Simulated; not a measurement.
# YCu: a listed cell, distorted in several ways, part 2 of 2

How do energy, forces, pressure and gap of YCu change under moves of single atoms, further strains and shifts, swapped elements, distortions that keep the symmetry? Each case is one self-consistent run.

DFT PBE, scalar-relativistic, plane waves, PAW. The steps go on from the part before.

## 4. Substitution of an element, cell strained: Cu → V

Input file input.yaml:

```yaml
crystal:
  lattice:
    - [3.7508971806, 0.0, 0.0]
    - [0.0, 3.7508971806, 0.0]
    - [0.0, 0.0, 3.7508971806]
  atoms:
    - { symbol: "Y", position: [0.0, 0.0, 0.0], spin: 0.3 }
    - { symbol: V, position: [0.5, 0.5, 0.5], spin: 3.15 }
basis:
  ecutwfc: 420
kpoints:
  mp_grid: { grid: [12, 12, 12] }
hamiltonian:
  xc: pbe
scf:
  occupations: { method: gaussian, width: 0.1 }
output:
  forces: true
  stress: true
  eigenvalues: true
  populations: true
magnetization:
  spin_polarized: true
```

Standard output (excerpt; [...] marks lines left out):

```text
Warning: where an SCF of this run starts from atoms to list the orders of its open shells, V (site 1, from 0) starts with 3.00 μB on its 3d shell, in the place of the 3.15 μB that the deck gives it: its open shells can hold no more by Hund's first rule. To start from spheres of the given [...]
Warning: RAYON_NUM_THREADS=1 ignored (pool sized by the plan → 1); use --threads N
[...]
Pseudopotentials: kind: paw
Pseudopotential: Y, paw, valence charge 11, recommended cutoff 420 eV (normal), Y.paw
Pseudopotential: V, paw, valence charge 13, recommended cutoff 420 eV (normal), V.paw
Functional definition: PBE
[...]
Crystal: 2 atoms, lattice volume = 52.772 Å³
Basis set: ecut = 420 eV, 1021 PW (Γ), exchange–correlation on 54×54×54 points (8 copies of the dense FFT grid, shifted against one another)
Bands: 18, of which v1, the nominal top of the filled ones, is band 12 counted from 1 (11 counted from 0)
Symmetry: 48 space group operations
Space group: Pm-3m (ITA 221), of the structure as read, at distance tolerance 3.8e-5 Å
[...]
Spin contamination: 0.0407 ħ² per cell (⟨S²⟩ above its minimum at these occupations)
Per-site moments (μB) at R_I (Å): [(0.2624576776267845, 1.339953551220499), (2.8465093569631663, 1.339953551220499)]
Free energy (F): -6760.079262 eV
[...]
E sigma→0 (E₀):  -6760.074027 eV
Entropy (-TS):   -0.010469 eV (-5.235 meV/atom)
Fermi energy:    9.637196 eV
[...]
--- Forces (eV/Å), atoms counted from 1 ---
  atom   1  Y     -0.00000000    -0.00000000    -0.00000000
  atom   2  V      0.00000000    -0.00000000     0.00000000
[...]
--- Stress (GPa, compression-positive) ---
       -5.059019      -0.000000       0.000000
       -0.000000      -5.059019       0.000000
        0.000000       0.000000      -5.059019
  P = ⅓ Tr σ = -5.0590 GPa (-50.590 kbar)
--- Band table (eV; the first three rows and the last of 168) ---
  k-point 0 ↑: bands = ["-54.9743", "-32.7359", "-28.8295", "-28.8295", "-28.8295", "-12.6510", "-12.6510", "-12.6510", "4.2253", "7.9504", "7.9504", "9.4411", "9.4411", "9.4411", "11.9103", "11.9103", "14.1675", "14.1675"]
[...]
--- Löwdin populations: 2 sites ---
  site symbol       q [e]    m [muB]
     0      Y     11.1211     0.5041
     1      V     12.6394     3.1278
  spilling = 0.009981 (of n_electrons = 24.000000)
```

It took 13 s on 1 thread of an Arm CPU, shared host; peak memory 0.42 GiB.

By site:

```
atom  moment in the atom's sphere (μB)  Löwdin electrons
  Y1                              0.26             11.12
  V2                              2.85             12.64
```

The Löwdin counts miss 0.24 of the 24 electrons, which the atomic orbitals do not span, so they are no charges.

## 5. A change within the space group

The change: strain xx, yy, zz, yz, xz, xy = -3.5, -3.5, -3.5, +0.0, +0.0, +0.0 %.

Input file input.yaml:

```yaml
crystal:
  lattice:
    - [3.338118786, 0.0, 0.0]
    - [0.0, 3.338118786, 0.0]
    - [0.0, 0.0, 3.338118786]
  atoms:
    - { symbol: "Y", position: [0.0, 0.0, 0.0] }
    - { symbol: Cu, position: [0.5, 0.5, 0.5] }
basis:
  ecutwfc: 420
kpoints:
  mp_grid: { grid: [12, 12, 12] }
hamiltonian:
  xc: pbe
scf:
  occupations: { method: gaussian, width: 0.1 }
output:
  forces: true
  stress: true
  eigenvalues: true
```

Standard output (excerpt; [...] marks lines left out):

```text
Warning: RAYON_NUM_THREADS=1 ignored (pool sized by the plan → 1); use --threads N
[...]
[... 4 set-up lines as earlier in the session ...]
[...]
Crystal: 2 atoms, lattice volume = 37.197 Å³
Basis set: ecut = 420 eV, 739 PW (Γ), exchange–correlation on 48×48×48 points (8 copies of the dense FFT grid, shifted against one another)
Bands: 19, of which v1, the nominal top of the filled ones, is band 15 counted from 1 (14 counted from 0)
[... 1 set-up line as earlier in the session ...]
Space group: Pm-3m (ITA 221), of the structure as read, at distance tolerance 3.3e-5 Å
k-points: 84 of 1728
[...]
SCF iter   1: F=—  HF=-10474.193541 eV  |F-HF|=—  |Δ(HF+E_count)|=         —  Δρ=3.22e-3  dr2=2.42e-3  ethr=1.77e-3  ⟨swp⟩=5.5  Hψ=6571  notcnv=0
[...]
SCF iter   6: F=-10474.193942 eV  HF=-10474.193942 eV  |F-HF|=2.11e-9  |Δ(HF+E_count)|=   9.48e-9  Δρ=2.38e-6  dr2=1.07e-9  ethr=1.38e-10  ⟨swp⟩=2.1  Hψ=5644  notcnv=0
[...]
SCF converged after 6 iterations
Free energy (F): -10474.193942 eV
[...]
E sigma→0 (E₀):  -10474.191806 eV
Entropy (-TS):   -0.004272 eV (-2.136 meV/atom)
Fermi energy:    14.137510 eV
[...]
--- Forces (eV/Å), atoms counted from 1 ---
  atom   1  Y      0.00000000     0.00000000     0.00000000
  atom   2  Cu     0.00000000    -0.00000000    -0.00000000
[...]
--- Stress (GPa, compression-positive) ---
       11.440387       0.000000      -0.000000
        0.000000      11.440387       0.000000
       -0.000000       0.000000      11.440387
  P = ⅓ Tr σ = 11.4404 GPa (114.404 kbar)
--- Band table (eV; the first three rows and the last of 84) ---
  k-point 0: bands = ["-98.9677", "-56.3260", "-56.3260", "-56.3260", "-28.2913", "-8.0691", "-8.0691", "-8.0691", "7.2452", "10.0739", "10.0739", "10.9794", "10.9794", "10.9794", "14.5883", "14.5883", "19.3899", "19.3899", "19.3899"]
[...]
```

Wall time 2.8 s (1 thread of an Arm CPU, shared host); peak memory 0.34 GiB.

## 6. A distortion that keeps the symmetry

Against the listed cell: strain xx, yy, zz, yz, xz, xy = +4.0, +4.0, +4.0, +0.0, +0.0, +0.0 %.

Changes to input.yaml since step 5:

```diff
@@ -2,5 +2,5 @@
   lattice:
-    - [3.338118786, 0.0, 0.0]
-    - [0.0, 3.338118786, 0.0]
-    - [0.0, 0.0, 3.338118786]
+    - [3.5959212883, 0.0, 0.0]
+    - [0.0, 3.5959212883, 0.0]
+    - [0.0, 0.0, 3.5959212883]
   atoms:
@@ -20 +20,2 @@
   eigenvalues: true
+  populations: true
```

Standard output (excerpt; [...] marks lines left out):

```text
Warning: RAYON_NUM_THREADS=1 ignored (pool sized by the plan → 1); use --threads N
[...]
[... 4 set-up lines as earlier in the session ...]
[...]
Crystal: 2 atoms, lattice volume = 46.498 Å³
Basis set: ecut = 420 eV, 925 PW (Γ), exchange–correlation on 50×50×50 points (8 copies of the dense FFT grid, shifted against one another)
Bands: 19, of which v1, the nominal top of the filled ones, is band 15 counted from 1 (14 counted from 0)
[... 1 set-up line as earlier in the session ...]
Space group: Pm-3m (ITA 221), of the structure as read, at distance tolerance 3.6e-5 Å
k-points: 84 of 1728
[...]
SCF iter   1: F=—  HF=-10474.271956 eV  |F-HF|=—  |Δ(HF+E_count)|=         —  Δρ=2.90e-3  dr2=2.78e-3  ethr=1.77e-3  ⟨swp⟩=5.5  Hψ=6659  notcnv=0
[...]
SCF converged after 7 iterations
Free energy (F): -10474.272218 eV
[...]
E sigma→0 (E₀):  -10474.269572 eV
Entropy (-TS):   -0.005290 eV (-2.645 meV/atom)
Fermi energy:    10.807460 eV
[...]
--- Forces (eV/Å), atoms counted from 1 ---
  atom   1  Y     -0.00000000     0.00000000    -0.00000000
  atom   2  Cu     0.00000000    -0.00000000     0.00000000
[...]
--- Stress (GPa, compression-positive) ---
       -5.622170      -0.000000       0.000000
        0.000000      -5.622170       0.000000
        0.000000       0.000000      -5.622170
  P = ⅓ Tr σ = -5.6222 GPa (-56.222 kbar)
--- Band table (eV; the first three rows and the last of 84) ---
  k-point 0: bands = ["-101.7678", "-59.1322", "-59.1322", "-59.1322", "-32.1993", "-12.0350", "-12.0350", "-12.0350", "4.6835", "7.5934", "7.5934", "8.1840", "8.1840", "8.1840", "11.2647", "11.2647", "15.0004", "15.0004", "15.0004"]
[...]
--- Löwdin populations: 2 sites ---
  site symbol       q [e]
     0      Y     11.0627
     1     Cu     18.7126
  spilling = 0.007488 (of n_electrons = 30.000000)
```

It took 5.4 s on 1 thread of an Arm CPU, shared host; peak memory 0.34 GiB.

Site by site:

```
atom  Löwdin electrons
  Y1             11.06
 Cu2             18.71
```

The Löwdin counts miss 0.22 of the 30 electrons, which the atomic orbitals do not span, so they are no charges.

## 7. A change within the space group

Against the listed cell: strain xx, yy, zz, yz, xz, xy = +1.9, +1.9, +1.9, +0.0, +0.0, +0.0 %.

Changes to input.yaml since step 6:

```diff
@@ -2,5 +2,5 @@
   lattice:
-    - [3.5959212883, 0.0, 0.0]
-    - [0.0, 3.5959212883, 0.0]
-    - [0.0, 0.0, 3.5959212883]
+    - [3.5229896347, 0.0, 0.0]
+    - [0.0, 3.5229896347, 0.0]
+    - [0.0, 0.0, 3.5229896347]
   atoms:
@@ -20,2 +20 @@
   eigenvalues: true
-  populations: true
```

Standard output (excerpt; [...] marks lines left out):

```text
Warning: RAYON_NUM_THREADS=1 ignored (pool sized by the plan → 1); use --threads N
[...]
[... 4 set-up lines as earlier in the session ...]
[...]
Crystal: 2 atoms, lattice volume = 43.725 Å³
Basis set: ecut = 420 eV, 847 PW (Γ), exchange–correlation on 48×48×48 points (8 copies of the dense FFT grid, shifted against one another)
Bands: 19, of which v1, the nominal top of the filled ones, is band 15 counted from 1 (14 counted from 0)
[... 1 set-up line as earlier in the session ...]
Space group: Pm-3m (ITA 221), of the structure as read, at distance tolerance 3.5e-5 Å
k-points: 84 of 1728
[...]
SCF iter   1: F=—  HF=-10474.342246 eV  |F-HF|=—  |Δ(HF+E_count)|=         —  Δρ=2.75e-3  dr2=2.16e-3  ethr=1.77e-3  ⟨swp⟩=5.5  Hψ=6626  notcnv=0
[...]
SCF iter   6: F=-10474.342683 eV  HF=-10474.342683 eV  |F-HF|=9.52e-9  |Δ(HF+E_count)|=   4.13e-7  Δρ=5.14e-6  dr2=5.18e-9  ethr=3.33e-10  ⟨swp⟩=5.3  Hψ=6731  notcnv=0
[...]
SCF converged after 6 iterations
Free energy (F): -10474.342683 eV
[...]
E sigma→0 (E₀):  -10474.340179 eV
Entropy (-TS):   -0.005008 eV (-2.504 meV/atom)
Fermi energy:    11.656044 eV
[...]
--- Forces (eV/Å), atoms counted from 1 ---
  atom   1  Y     -0.00000000     0.00000000     0.00000000
  atom   2  Cu     0.00000000    -0.00000000     0.00000000
[...]
--- Stress (GPa, compression-positive) ---
       -2.340609       0.000000       0.000000
        0.000000      -2.340609       0.000000
       -0.000000       0.000000      -2.340609
  P = ⅓ Tr σ = -2.3406 GPa (-23.406 kbar)
--- Band table (eV; the first three rows and the last of 84) ---
  k-point 0: bands = ["-101.0574", "-58.4197", "-58.4197", "-58.4197", "-31.1798", "-11.0064", "-11.0064", "-11.0064", "5.3177", "8.2310", "8.2310", "8.8963", "8.8963", "8.8963", "12.1169", "12.1169", "16.1287", "16.1287", "16.1287"]
[...]
```

It took 3.1 s on 1 thread of an Arm CPU, shared host; peak memory 0.34 GiB.

## 8. A change within a subgroup

The change: strain xx, yy, zz, yz, xz, xy = -1.8, -1.8, -0.3, -0.1, -0.1, -0.2 %; atoms moved by 0.03 Å root mean square, at most 0.03 Å.

Input file input.yaml:

```yaml
crystal:
  lattice:
    - [3.3953160145, -0.0059825396, -0.0048413615]
    - [-0.0059825396, 3.3953160145, -0.0048413615]
    - [-0.0048413615, -0.0048413615, 3.4471877454]
  atoms:
    - { symbol: "Y", position: [-0.0061343249, 0.0061343249, 0.0] }
    - { symbol: Cu, position: [0.5061343249, 0.4938656751, 0.5] }
basis:
  ecutwfc: 420
kpoints:
  mp_grid: { grid: [12, 12, 12] }
hamiltonian:
  xc: pbe
scf:
  occupations: { method: gaussian, width: 0.1 }
output:
  forces: true
  stress: true
  eigenvalues: true
```

Standard output (excerpt; [...] marks lines left out):

```text
Warning: RAYON_NUM_THREADS=1 ignored (pool sized by the plan → 1); use --threads N
[...]
[... 4 set-up lines as earlier in the session ...]
[...]
Crystal: 2 atoms, lattice volume = 39.739 Å³
Basis set: ecut = 420 eV, 753 PW (Γ), exchange–correlation on 48×48×48 points (8 copies of the dense FFT grid, shifted against one another)
Bands: 19, of which v1, the nominal top of the filled ones, is band 15 counted from 1 (14 counted from 0)
Symmetry: 2 space group operations
Space group: C2 (ITA 5), of the structure as read, at distance tolerance 3.4e-5 Å
k-points: 476 of 1728 (time reversal used)
[...]
SCF iter   1: F=—  HF=-10474.311840 eV  |F-HF|=—  |Δ(HF+E_count)|=         —  Δρ=3.21e-3  dr2=2.50e-3  ethr=1.77e-3  ⟨swp⟩=5.7  Hψ=37815  notcnv=0
[...]
SCF iter   7: F=-10474.312215 eV  HF=-10474.312215 eV  |F-HF|=5.46e-11  |Δ(HF+E_count)|=   3.76e-9  Δρ=1.51e-6  dr2=4.82e-10  ethr=1.21e-10  ⟨swp⟩=4.1  Hψ=27913  notcnv=0
[...]
SCF converged after 7 iterations
Free energy (F): -10474.312215 eV
[...]
E sigma→0 (E₀):  -10474.309705 eV
Entropy (-TS):   -0.005020 eV (-2.510 meV/atom)
Fermi energy:    13.068800 eV
[...]
--- Forces (eV/Å), atoms counted from 1 ---
  atom   1  Y      0.13844992    -0.13844992    -0.00000000
  atom   2  Cu    -0.13844981     0.13844981     0.00000000
[...]
--- Stress (GPa, compression-positive) ---
        5.216352       0.082821       0.130824
        0.082821       5.216352       0.130824
        0.130824       0.130824       4.061833
  P = ⅓ Tr σ = 4.8315 GPa (48.315 kbar)
--- Band table (eV; the first three rows and the last of 476) ---
  k-point 0: bands = ["-99.8659", "-57.2303", "-57.2236", "-57.2225", "-29.5066", "-9.3253", "-9.3025", "-9.3015", "6.4088", "9.2774", "9.2980", "10.0733", "10.0797", "10.1051", "13.5035", "13.5551", "17.9739", "17.9748", "18.0525"]
[...]
```

Wall time 31 s (1 thread of an Arm CPU, shared host); peak memory 0.61 GiB.

Sizes of the forces (eV/Å): Y1 0.20, Cu2 0.20.

## 9. Summary of results

This closing draws on all 2 parts.

```
step                                               case  energy (meV/atom)  pressure (GPa)  largest force (eV/Å)  gap on the mesh (eV)
   2                            a single atom displaced               +0.0             2.6                  0.67                  0.00
   4  substitution of an element, cell strained: Cu → V                n/a            -5.1                  0.00                  0.00
   5                    a change within the space group             +40.4*            11.4                  0.00                  0.00
   6               a distortion that keeps the symmetry              +1.6*            -5.6                  0.00                  0.00
   7                    a change within the space group             -33.8*            -2.3                  0.00                  0.00
   8                         a change within a subgroup             -18.5*             4.8                  0.20                  0.00
```

Energies are counted from step 2, with the smearing taken to zero; a star marks another k mesh, which can shift energies by itself, so starred rows don't rank against the others. Other atoms or functionals have another zero of energy (n/a). A gap of 0.00 means none on the mesh at this level.

**Reading.** Among the distorted cells of the listed formula and level the largest force, 0.67 eV/Å, comes in step 2, shared by 2 atoms. The pressure is 11.4 GPa in the smallest cell and -5.6 GPa in the largest; between them shape and moved atoms count too. The distorted cells of the listed formula and level show no gap on the mesh.
